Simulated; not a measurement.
**TiPt3: a listed cell, distorted in several ways**

Aim: see how energy, forces, stress and gap of TiPt3 answer to swapped elements, distortions that keep the symmetry. Nothing is relaxed unless a step says so.

Computed with an electronic-structure code (DFT PBE, scalar-relativistic, plane waves, PAW, unless a step's input says otherwise).

1 further run of the same task is left out (set aside as unsound or not needed).

**1. The structure to begin with**

It takes space group Pm-3m (No. 221, cubic). The conventional cell has a = 3.897 Å, b = 3.897 Å, c = 3.897 Å, α = 90.00°, β = 90.00°, γ = 90.00°. Around Ti (site symmetry m-3m) lie 12 Pt at 2.76 Å. Pt (site symmetry 4/mmm) is surrounded by 4 Ti at 2.76 Å and 8 Pt at 2.76 Å.

As a file:

```
Ti Pt
1.0
     3.89700    0.00000    0.00000
     0.00000    3.89700    0.00000
     0.00000    0.00000    3.89700
Ti Pt
1 3
Direct
  0.00000 0.00000 0.00000
  0.00000 0.50000 0.50000
  0.50000 0.00000 0.50000
  0.50000 0.50000 0.00000
```

The structure comes from the Crystallography Open Database.

**2. One element swapped, cell strained: Pt → Os, first probe**

Against the listed cell: Os takes all sites of Pt, and lengths are scaled by 1.025 as a first guess of the size; strain xx, yy, zz, yz, xz, xy = +2.4, +2.4, +2.4, +0.0, +0.0, +0.0 %.

Input file input.yaml:

```yaml
crystal:
  lattice:
    - [4.092375601, 0.0, 0.0]
    - [0.0, 4.092375601, 0.0]
    - [0.0, 0.0, 4.092375601]
  atoms:
    - { symbol: Ti, position: [0.0, 0.0, 0.0] }
    - { symbol: Os, position: [0.0, 0.5, 0.5] }
    - { symbol: Os, position: [0.5, 0.0, 0.5] }
    - { symbol: Os, position: [0.5, 0.5, 0.0] }
basis:
  ecutwfc: 420
kpoints:
  mp_grid: { grid: [4, 4, 4] }
hamiltonian:
  xc: pbe
scf:
  occupations: { method: gaussian, width: 0.1 }
output:
  forces: true
  stress: true
  eigenvalues: true
```

On the command line:

```sh
$ dft run input.yaml --threads 1 --pin off --max-ram 1331MiB --backend cpu --events-out ev --progress --plain --runs-dir out
```

The program printed, cut to the lines that bear on the results:

```text
[...]
SCF converged after 6 iterations
Free energy (F): -36652.505128 eV
[...]
E sigma→0 (E₀):  -36652.480717 eV
Entropy (-TS):   -0.048821 eV (-12.205 meV/atom)
Fermi energy:    18.240343 eV
[...]
--- Forces (eV/Å), atoms counted from 1 ---
  atom   1  Ti    -0.00000000     0.00000000    -0.00000000
  atom   2  Os     0.00000000    -0.00000000     0.00000000
  atom   3  Os     0.00000000    -0.00000000     0.00000000
  atom   4  Os     0.00000000    -0.00000000     0.00000000
[...]
--- Stress (GPa, compression-positive) ---
      -33.092984       0.000000       0.000000
       -0.000000     -33.092984       0.000000
        0.000000       0.000000     -33.092984
  P = ⅓ Tr σ = -33.0930 GPa (-330.930 kbar)
--- Band table (eV; the first three rows and the last of 10) ---
[...]
```

Wall time 2.5 s (1 thread of an x86-64 CPU, shared host); peak memory 0.35 GiB.

**3. One element swapped, cell strained: Pt → Os**

Changes to input.yaml since step 2:

```diff
@@ -13,3 +13,3 @@
 kpoints:
-  mp_grid: { grid: [4, 4, 4] }
+  mp_grid: { grid: [10, 10, 10] }
 hamiltonian:
@@ -22 +22,2 @@
   eigenvalues: true
+  populations: true
```

On the command line:

```sh
$ dft run input.yaml --threads 1 --pin off --max-ram 1331MiB --backend cpu --events-out ev --progress --plain --runs-dir out
```

The program printed, cut to the lines that bear on the results:

```text
Warning: RAYON_NUM_THREADS=1 ignored (pool sized by the plan → 1); use --threads N
[...]
Pseudopotentials: kind: paw
Pseudopotential: Ti, paw, valence charge 12, recommended cutoff 420 eV (normal), Ti.paw
Pseudopotential: Os, paw, valence charge 16, recommended cutoff 420 eV (normal), Os.paw
Functional definition: PBE
[...]
Crystal: 4 atoms, lattice volume = 68.537 Å³
Basis set: ecut = 420 eV, 1357 PW (Γ), exchange–correlation on 60×60×60 points (8 copies of the dense FFT grid, shifted against one another)
Bands: 36, of which v1, the nominal top of the filled ones, is band 30 counted from 1 (29 counted from 0)
Symmetry: 48 space group operations
Space group: Pm-3m (ITA 221), of the structure as read, at distance tolerance 4.1e-5 Å
k-points: 56 of 1000
[...]
SCF iter   1: F=—  HF=-36652.598783 eV  |F-HF|=—  |Δ(HF+E_count)|=         —  Δρ=5.42e-3  dr2=8.91e-3  ethr=1.77e-3  ⟨swp⟩=3.8  Hψ=6121  notcnv=0
[...]
SCF converged after 6 iterations
Free energy (F): -36652.601531 eV
[...]
E sigma→0 (E₀):  -36652.586549 eV
Entropy (-TS):   -0.029965 eV (-7.491 meV/atom)
Fermi energy:    18.229370 eV
[...]
--- Forces (eV/Å), atoms counted from 1 ---
  atom   1  Ti    -0.00000000    -0.00000000     0.00000000
  atom   2  Os     0.00000000    -0.00000000    -0.00000000
  atom   3  Os     0.00000000    -0.00000000     0.00000000
  atom   4  Os     0.00000000    -0.00000000     0.00000000
[...]
--- Stress (GPa, compression-positive) ---
      -33.465558       0.000000      -0.000000
        0.000000     -33.465558       0.000000
        0.000000       0.000000     -33.465558
  P = ⅓ Tr σ = -33.4656 GPa (-334.656 kbar)
--- Band table (eV; the first three rows and the last of 56) ---
[...]
--- Löwdin populations: 4 sites ---
  site symbol       q [e]
     0     Ti     11.6594
     1     Os     15.8852
     2     Os     15.8852
     3     Os     15.8852
  spilling = 0.011414 (of n_electrons = 60.000000)
```

Run time: 11 s. Hardware: 1 thread of an x86-64 CPU, shared host; peak memory 0.42 GiB.

Per atom:

```
atom  Löwdin electrons
 Ti1             11.66
 Os2             15.89
 Os3             15.89
 Os4             15.89
```

The Löwdin counts miss 0.68 of the 60 electrons, which the atomic orbitals do not span, so they are no charges.

**4. A distortion that keeps the symmetry**

What differs from the listed cell: strain xx, yy, zz, yz, xz, xy = -2.7, -2.7, -2.7, +0.0, +0.0, +0.0 %.

Input file input.yaml:

```yaml
crystal:
  lattice:
    - [3.79349568, 0.0, 0.0]
    - [0.0, 3.79349568, 0.0]
    - [0.0, 0.0, 3.79349568]
  atoms:
    - { symbol: Ti, position: [0.0, 0.0, 0.0] }
    - { symbol: Pt, position: [0.0, 0.5, 0.5] }
    - { symbol: Pt, position: [0.5, 0.0, 0.5] }
    - { symbol: Pt, position: [0.5, 0.5, 0.0] }
basis:
  ecutwfc: 420
kpoints:
  mp_grid: { grid: [12, 12, 12] }
hamiltonian:
  xc: pbe
scf:
  occupations: { method: gaussian, width: 0.1 }
output:
  forces: true
  stress: true
  eigenvalues: true
```

On the command line:

```sh
$ dft run input.yaml --threads 1 --pin off --max-ram 1331MiB --backend cpu --events-out ev --progress --plain --runs-dir out
```

The program printed, cut to the lines that bear on the results:

```text
Warning: RAYON_NUM_THREADS=1 ignored (pool sized by the plan → 1); use --threads N
[...]
[... 2 set-up lines as earlier in the session ...]
Pseudopotential: Pt, paw, valence charge 18, recommended cutoff 420 eV (normal), Pt.paw
[... 1 set-up line as earlier in the session ...]
[...]
Crystal: 4 atoms, lattice volume = 54.591 Å³
Basis set: ecut = 420 eV, 1045 PW (Γ), exchange–correlation on 54×54×54 points (8 copies of the dense FFT grid, shifted against one another)
Bands: 40, of which v1, the nominal top of the filled ones, is band 33 counted from 1 (32 counted from 0)
[... 1 set-up line as earlier in the session ...]
Space group: Pm-3m (ITA 221), of the structure as read, at distance tolerance 3.8e-5 Å
k-points: 84 of 1728
[...]
SCF iter   1: F=—  HF=-40071.442170 eV  |F-HF|=—  |Δ(HF+E_count)|=         —  Δρ=1.91e-2  dr2=3.32e-1  ethr=1.77e-3  ⟨swp⟩=5.2  Hψ=10947  notcnv=0
[...]
SCF iter   7: F=-40071.411235 eV  HF=-40071.411235 eV  |F-HF|=7.64e-9  |Δ(HF+E_count)|=   2.19e-8  Δρ=3.59e-6  dr2=1.00e-8  ethr=1.52e-10  ⟨swp⟩=3.9  Hψ=9750  notcnv=0
[...]
SCF converged after 7 iterations
Free energy (F): -40071.411235 eV
[...]
E sigma→0 (E₀):  -40071.408942 eV
Entropy (-TS):   -0.004586 eV (-1.147 meV/atom)
Fermi energy:    25.000136 eV
[...]
--- Forces (eV/Å), atoms counted from 1 ---
  atom   1  Ti    -0.00000000     0.00000000    -0.00000000
  atom   2  Pt     0.00000000     0.00000000    -0.00000000
  atom   3  Pt     0.00000000    -0.00000000     0.00000000
  atom   4  Pt    -0.00000000     0.00000000     0.00000000
[...]
--- Stress (GPa, compression-positive) ---
       38.073835       0.000000       0.000000
        0.000000      38.073835       0.000000
        0.000000       0.000000      38.073835
  P = ⅓ Tr σ = 38.0738 GPa (380.738 kbar)
--- Band table (eV; the first three rows and the last of 84) ---
[...]
```

Wall time 12 s (1 thread of an x86-64 CPU, shared host); peak memory 0.44 GiB.

**5. Summary of results**

| step | case | energy (meV/atom) | pressure (GPa) | largest force (eV/Å) | gap on the mesh (eV) |
| --- | --- | --- | --- | --- | --- |
| 3 | one element swapped, cell strained: Pt → Os | n/a | -33.5 | 0.00 | 0.00 |
| 4 | a distortion that keeps the symmetry | +0.0 | 38.1 | 0.00 | 0.00 |

Energies are counted from step 4, with the smearing taken to zero. Other atoms or functionals have another zero of energy (n/a). A gap of 0.00 means none on the mesh at this level.

Spin-orbit coupling is left out for Os, Pt.
